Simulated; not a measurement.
# CsMoPb4: from a guess to a relaxed structure, part 3 of 3

Where does this trial cell of CsMoPb4 go when cell and atoms are let free?

DFT PBE, scalar-relativistic, plane waves, PAW. The steps go on from the part before.

## (7) Variant: dr2_threshold 1.0e-09

File input.yaml:

```yaml
crystal:
  lattice:
    - [0.0, 4.7092800392, 4.7092800392]
    - [4.7092800392, 0.0, 4.7092800392]
    - [4.7092800392, 4.7092800392, 0.0]
  atoms:
    - { symbol: Cs, position: [0.25, 0.25, 0.25] }
    - { symbol: Mo, position: [0.0, 0.0, 0.0], spin: 4.53 }
    - { symbol: Pb, position: [0.1202429061, 0.626585698, 0.626585698] }
    - { symbol: Pb, position: [0.626585698, 0.1202429061, 0.626585698] }
    - { symbol: Pb, position: [0.626585698, 0.626585698, 0.1202429061] }
    - { symbol: Pb, position: [0.626585698, 0.626585698, 0.626585698] }
basis:
  ecutwfc: 420
kpoints:
  mp_grid: { grid: [8, 8, 8] }
hamiltonian:
  xc: pbe
scf:
  occupations: { method: gaussian, width: 0.1 }
  convergence: { dr2_threshold: 1.0e-09 }
output:
  forces: true
  eigenvalues: true
  stress: true
magnetization:
  spin_polarized: true
```

Launch:

```console
dft run input.yaml --threads 1 --pin off --max-ram 2560MiB --backend cpu --events-out ev --progress --plain --runs-dir out
```

Log:

```text
Warning: output.stress: scf.convergence.dr2_threshold = 1e-9 eV is looser than the 6e-10 eV advised for a printed stress (1e-10 eV for each atom of the cell: 6). What an SCF threshold leaves in a stress goes as its square root, and in the free energy as the threshold itself, and one threshold admits the most on a small cell: of the crystals measured, under no hybrid functional and no lock of the moments, on runs that ended without the residual-converged pass, on stresses that held no estimate of that error, the worst erred by over 100 MPa in a component at 1e-7 eV an atom and by under 5 at 1e-10. Set scf.convergence.dr2_threshold to 6e-10 eV or tighter. The threshold is an SCF's pass mark: one that does not reach it within its budget of iterations ends unconverged, or closes short of it on a stop that the run arms, and scf.convergence.dr2_threshold's page says what that costs each kind of run
Warning: RAYON_NUM_THREADS=1 ignored (pool sized by the plan → 1); use --threads N
Engine: dft, aarch64-unknown-linux-gnu
Pseudopotentials: kind: paw
Pseudopotential: Cs, paw, valence charge 9, recommended cutoff 420 eV (normal), Cs.paw
Pseudopotential: Mo, paw, valence charge 14, recommended cutoff 420 eV (normal), Mo.paw
Pseudopotential: Pb, paw, valence charge 14, recommended cutoff 420 eV (normal), Pb.paw
Functional definition: PBE
  parameter kappa = 0.804
  parameter beta = 0.06672455060314922
  exchange = pbe_x(kappa = kappa, mu = beta*pi^2/3)
  correlation = pbe_c(beta = beta)
Crystal: 6 atoms, lattice volume = 208.878 Å³
Basis set: ecut = 420 eV, 4015 PW (Γ), exchange–correlation on 90×90×90 points (8 copies of the dense FFT grid, shifted against one another)
Bands: 51, of which v1, the nominal top of the filled ones, is band 40 counted from 1 (39 counted from 0)
Symmetry: 24 space group operations
Space group: F-43m (ITA 216), of the structure as read, at distance tolerance 5.9e-5 Å
Magnetic group: BNS 216.74 (UNI 1576), of the structure as read, at distance tolerance 5.9e-5 Å
k-points: 29 of 512 (time reversal used)
Non-local potential: Cs, projectors of the file, l = 0: 3, l = 1: 2, l = 2: 2, l = 3: 2
Non-local potential: Mo, projectors of the file, l = 0: 3, l = 1: 2, l = 2: 2, l = 3: 1
Non-local potential: Pb, projectors of the file, l = 0: 2, l = 1: 2, l = 2: 2, l = 3: 2
PAW form: soft (Blöchl's): semilocal exchange-correlation on the pseudo side does not see the compensation charge
PAW one-centre angular grid: Cs, 194 points (default); XC on 64 Gauss nodes
PAW one-centre angular grid: Mo, 590 points (default); XC on 64 Gauss nodes
PAW one-centre angular grid: Pb, 590 points (default); XC on 64 Gauss nodes
Initial density: superposition of atomic densities (chi_scale 0.1, normalization cell, long waves kept (reshape's long-wave potential 0.00 eV rms))
Starting moments: Σ|m| = 4.53 μB on 1 of 6 sites
Initial wavefunctions: pseudopotential atomic-orbital guess
Functional: x = pbe(κ = 0.804, μ = 0.2195149727645171), c = pbe(β = 0.06672455060314922)
SCF iter   1: F=—  HF=-58249.517671 eV  |F-HF|=—  |Δ(HF+E_count)|=         —  Δρ=2.35e-2 (↑2.35e-2 ↓1.16e-2)  dr2=5.49e0  dr2_m=1.49e-1  M=3.833 μB ∫|m|=4.446 μB  β_m=0.30  ethr=3.10e-3  ⟨swp⟩=9.4  Hψ=13709  notcnv=0
Mixer restart at iter 1: flushing history
preconditioner: auto → Kerker (q_TF=auto, 2.320 Å⁻¹)  [metal: Δε(μ)=0.016 eV  Ē_g=13.711 eV  σ=0.100 eV  W_gap=0.09  n_scr=58 (ndim 8)  ℏωp=21.3 eV  f_vac=0.000  D(μ)=5.90/eV (n_scr^D=50)]
spin=Collinear: Kerker preconditioning applied to the charge; magnetization (m = ρ↑ − ρ↓) channel mixes plain (no charge-response kernel on spin).
SCF iter   2: F=—  HF=-58248.988786 eV  |F-HF|=—  |Δ(HF+E_count)|=   5.29e-1  Δρ=1.39e-2 (↑1.39e-2 ↓9.00e-3)  dr2=2.86e0  dr2_m=3.33e-2  M=3.905 μB ∫|m|=4.593 μB  β_m=0.58  ethr=3.10e-3  ⟨swp⟩=2.4  Hψ=3978  notcnv=0  defer=223
SCF iter   3: F=—  HF=-58248.248002 eV  |F-HF|=—  |Δ(HF+E_count)|=   7.41e-1  Δρ=5.36e-3 (↑5.36e-3 ↓3.61e-3)  dr2=2.90e-1  dr2_m=1.53e-2  M=4.028 μB ∫|m|=4.942 μB  β_m=0.79  ethr=3.10e-3  ⟨swp⟩=4.1  Hψ=6044  notcnv=0  defer=224
SCF iter   4: F=—  HF=-58248.221865 eV  |F-HF|=—  |Δ(HF+E_count)|=   2.61e-2  Δρ=1.81e-3 (↑1.81e-3 ↓1.20e-3)  dr2=5.11e-2  dr2_m=9.86e-4  M=4.021 μB ∫|m|=5.004 μB  β_m=0.90  ethr=3.67e-4  ⟨swp⟩=2.8  Hψ=6050  notcnv=0  defer=222
SCF iter   5: F=—  HF=-58248.202732 eV  |F-HF|=—  |Δ(HF+E_count)|=   1.91e-2  Δρ=5.18e-4 (↑4.55e-4 ↓5.18e-4)  dr2=3.80e-3  dr2_m=3.13e-5  M=4.046 μB ∫|m|=5.033 μB  β_m=0.95  ethr=6.46e-5  ⟨swp⟩=2.2  Hψ=5005  notcnv=0  defer=221
SCF iter   6: F=—  HF=-58248.202776 eV  |F-HF|=—  |Δ(HF+E_count)|=   4.40e-5  Δρ=2.85e-4 (↑2.85e-4 ↓1.84e-4)  dr2=1.14e-3  dr2_m=1.93e-5  M=4.048 μB ∫|m|=5.023 μB  β_m=0.97  ethr=4.81e-6  ⟨swp⟩=2.6  Hψ=5232  notcnv=0  defer=221
SCF iter   7: F=—  HF=-58248.202711 eV  |F-HF|=—  |Δ(HF+E_count)|=   6.49e-5  Δρ=1.16e-4 (↑1.16e-4 ↓7.67e-5)  dr2=1.46e-4  dr2_m=1.19e-6  M=4.049 μB ∫|m|=5.025 μB  β_m=0.99  ethr=1.44e-6  ⟨swp⟩=2.0  Hψ=3397  notcnv=0  defer=222
SCF iter   8: F=—  HF=-58248.202722 eV  |F-HF|=—  |Δ(HF+E_count)|=   1.09e-5  Δρ=2.62e-5 (↑2.62e-5 ↓1.86e-5)  dr2=7.62e-6  dr2_m=6.77e-8  M=4.049 μB ∫|m|=5.024 μB  β_m=0.99  ethr=1.85e-7  ⟨swp⟩=2.0  Hψ=5201  notcnv=0  defer=222
SCF iter   9: F=—  HF=-58248.202721 eV  |F-HF|=—  |Δ(HF+E_count)|=   6.59e-7  Δρ=1.26e-5 (↑1.26e-5 ↓5.98e-6)  dr2=1.49e-6  dr2_m=3.35e-8  M=4.048 μB ∫|m|=5.024 μB  β_m=0.99  ethr=9.64e-9  ⟨swp⟩=2.0  Hψ=3239  notcnv=0  defer=222
SCF iter  10: F=—  HF=-58248.202721 eV  |F-HF|=—  |Δ(HF+E_count)|=   3.16e-8  Δρ=3.47e-6 (↑3.47e-6 ↓1.52e-6)  dr2=1.01e-7  dr2_m=3.49e-9  M=4.048 μB ∫|m|=5.024 μB  β_m=1.00  ethr=1.88e-9  ⟨swp⟩=2.1  Hψ=3611  notcnv=0  defer=222
SCF iter  11: F=—  HF=-58248.202721 eV  |F-HF|=—  |Δ(HF+E_count)|=   2.32e-8  Δρ=1.05e-6 (↑1.05e-6 ↓7.58e-7)  dr2=1.09e-8  dr2_m=2.57e-10  M=4.048 μB ∫|m|=5.024 μB  β_m=1.00  ethr=1.28e-10  ⟨swp⟩=2.4  Hψ=4402  notcnv=0  defer=222
SCF iter  12: F=—  HF=-58248.202721 eV  |F-HF|=—  |Δ(HF+E_count)|=  1.46e-10  Δρ=3.38e-7 (↑3.38e-7 ↓1.61e-7)  dr2=8.57e-10  dr2_m=3.38e-11  M=4.048 μB ∫|m|=5.024 μB  β_m=1.00  ethr=1.38e-11  ⟨swp⟩=2.2  Hψ=4892  notcnv=0  defer=222
SCF iter  13: F=-58248.202721 eV  HF=-58248.202721 eV  |F-HF|=1.82e-10  |Δ(HF+E_count)|=  9.46e-11  Δρ=1.21e-7 (↑1.21e-7 ↓6.19e-8)  dr2=1.93e-10  dr2_m=3.18e-12  M=4.048 μB ∫|m|=5.024 μB  ethr=1.08e-12  ⟨swp⟩=11.4  Hψ=15031  notcnv=0
SCF 1 converged in 13 iterations: F = -58248.202721 eV  dr2 = 1.93e-10
SCF converged after 13 iterations
Magnetization: 4.0481 μB (41.5240 up, 37.4760 down)
Absolute magnetization: 5.0283 μB (∫|ρ↑−ρ↓|, with the PAW one-centre terms)
Spin contamination: 0.4689 ħ² per cell (⟨S²⟩ above its minimum at these occupations)
Per-site moments (μB) at R_I (Å): [(0.005746346012069805, 1.6125923521338401), (4.122529774886609, 1.6088773989196772), (-0.05816631240246999, 1.356185042335107), (-0.058166312402469826, 1.356185042335107), (-0.0581663124024697, 1.356185042335107), (-0.058166312402470215, 1.356185042335107)]
Free energy (F): -58248.202721 eV
Harris-Foulkes:  -58248.202721 eV  (|F-HF|=1.82e-10)
Internal energy: -58248.174543 eV  (E = F + TS)
E sigma→0 (E₀):  -58248.188632 eV
Entropy (-TS):   -0.028178 eV (-4.696 meV/atom)
Fermi energy:    9.114659 eV
--- Per-component energies (eV) ---
  E_band       = -477.773545
  E_kinetic    = 1738.007576
  E_local      = -6342.759864  (includes V_loc(G=0)·N_el)
  E_nonlocal   = 1577.460075
  E_hartree    = 2470.018329
  E_xc         = -1236.319170
  E_vxc        = -879.419780  (∫ρ·V_xc dr)
  E_paw        = -49895.233862  (= ΣΔE_a)
  E_vpaw       = -1511.098218  (= ΣTr[D̂ρ^β])
  E_aug_tail   = 0.000257  (compensation charges beyond the density's cutoff)
  E_ewald      = -6559.347884
  E_smearing   = -0.028178  (= −TS)
  E_closure    = -0.000000  (closes the sum)
  Σ components = -58248.202721   (vs F -58248.202721, Δ=0.00e0)
--- Forces (eV/Å), atoms counted from 1 ---
  atom   1  Cs     0.00000000    -0.00000000     0.00000000
  atom   2  Mo    -0.00000000     0.00000000    -0.00000000
  atom   3  Pb     0.00272779    -0.00272779    -0.00272779
  atom   4  Pb    -0.00272779     0.00272779    -0.00272779
  atom   5  Pb    -0.00272779    -0.00272779     0.00272779
  atom   6  Pb     0.00272779     0.00272779     0.00272779
  max |Σ_I F_I| component: 3.95e-17 eV/Å
--- Stress (GPa, compression-positive) ---
        0.028769      -0.000000      -0.000000
        0.000000       0.028769       0.000000
       -0.000000       0.000000       0.028769
  P = ⅓ Tr σ = 0.0288 GPa (0.288 kbar)
--- Band table (eV; the first three rows and the last of 58) ---
  k-point 0 ↑: bands = ["-52.8004", "-27.0111", "-27.0111", "-27.0111", "-12.9503", "-8.1732", "-8.0385", "-8.0385", "-8.0385", "-8.0259", "-8.0259", "-7.8499", "-7.8499", "-7.8499", "-7.7380", "-7.7380", "-7.7380", "-7.7247", "-7.7247", "-7.6928", "-7.6928", "-7.6928", "-7.5620", "-7.5620", "-7.5620", "-1.5870", "0.0411", "0.0411", "0.0411", "2.0453", "2.0453", "2.0453", "4.9192", "6.5980", "6.5980", "6.5980", "6.8431", "6.8431", "8.0584", "8.0584", "8.0584", "8.1834", "9.2472", "9.2472", "12.1031", "12.1031", "12.1031", "13.7428", "13.7428", "13.7428", "14.8319"]
  k-point 1 ↑: bands = ["-52.8004", "-27.0111", "-27.0111", "-27.0111", "-12.9501", "-8.1617", "-8.0344", "-8.0323", "-8.0323", "-8.0151", "-8.0151", "-7.8492", "-7.8461", "-7.8461", "-7.7413", "-7.7413", "-7.7380", "-7.7268", "-7.7268", "-7.7077", "-7.6941", "-7.6941", "-7.5776", "-7.5776", "-7.5620", "-1.5569", "0.0385", "0.0385", "0.0610", "1.7704", "2.0182", "2.0182", "5.2397", "6.5131", "6.6661", "6.6661", "6.9370", "6.9370", "7.9289", "8.0419", "8.0419", "8.6569", "9.2440", "9.2440", "11.7362", "12.1032", "12.1032", "13.2841", "13.2841", "13.7825", "14.4922"]
  k-point 2 ↑: bands = ["-52.8004", "-27.0112", "-27.0111", "-27.0111", "-12.9496", "-8.1337", "-8.0270", "-8.0270", "-8.0189", "-7.9730", "-7.9730", "-7.8474", "-7.8349", "-7.8349", "-7.7544", "-7.7544", "-7.7491", "-7.7382", "-7.7295", "-7.7295", "-7.6997", "-7.6997", "-7.6181", "-7.6181", "-7.5620", "-1.4734", "0.0324", "0.0324", "0.1143", "1.2296", "1.9553", "1.9553", "5.6475", "6.7623", "6.8131", "6.8131", "7.2037", "7.2037", "7.8441", "8.0011", "8.0011", "9.2763", "9.2763", "9.3454", "11.3490", "11.6625", "11.6625", "13.0817", "13.0817", "13.2504", "13.8847"]
  k-point 28 ↓: bands = ["-50.5123", "-24.4581", "-24.4581", "-24.4581", "-12.9451", "-8.0079", "-8.0032", "-8.0027", "-7.9835", "-7.8946", "-7.8769", "-7.8618", "-7.8605", "-7.8251", "-7.8151", "-7.8141", "-7.8032", "-7.7844", "-7.7706", "-7.7503", "-7.7495", "-7.7092", "-7.7045", "-7.6779", "-7.6737", "-0.8228", "-0.7667", "-0.1337", "0.2540", "0.6548", "1.5892", "1.8522", "7.1119", "7.2783", "7.6276", "7.6373", "8.9879", "9.2474", "9.3969", "9.7080", "10.2174", "10.5494", "10.8184", "10.8593", "11.0351", "11.8153", "11.9021", "12.4025", "12.4761", "12.9031", "13.7603"]
```

Run time: 73 s. Hardware: 1 thread of Arm Neoverse V2, shared host; peak memory 0.74 GiB.

```tsv
run	ending	energy change	pressure (GPa)	gap (eV)	abs. moment (μB)	force (eV/Å)	cycles	time
step 6	converged	0	0.0	0.00	5.03	0.00	-	2.3 min
variant	converged	0.0 meV/atom	0.0	0.00	5.03	0.00	13	73 s
```

Same state: the changed convergence setting leaves the energy within 0.5 meV/atom.

## (8) Outcome

What follows sums up all 3 parts. Changes of volume or cell count from the first structure of part 1.

| quantity | value |
| --- | --- |
| symmetry at the end (tolerance 0.05 Å) | space group F-43m (No. 216) |
| conventional cell | a = 9.419 Å, b = 9.419 Å, c = 9.419 Å, α = 90.00°, β = 90.00°, γ = 90.00° |
| volume | 34.81 Å³/atom |
| energy over the elements | +0.71 eV/atom |
| gap on the mesh | none (metal) |
| total moment | 4.05 μB/cell |

What this shows: The space group F-43m (No. 216) is kept, and the volume per atom grows by 14.0 % from the first guess. With a positive formation energy it can't be a ground state. No finished test with a distortion of lower symmetry is shown, so the end may be a saddle point. Spin-orbit coupling is left out for Pb. Other magnetic orders were not searched.
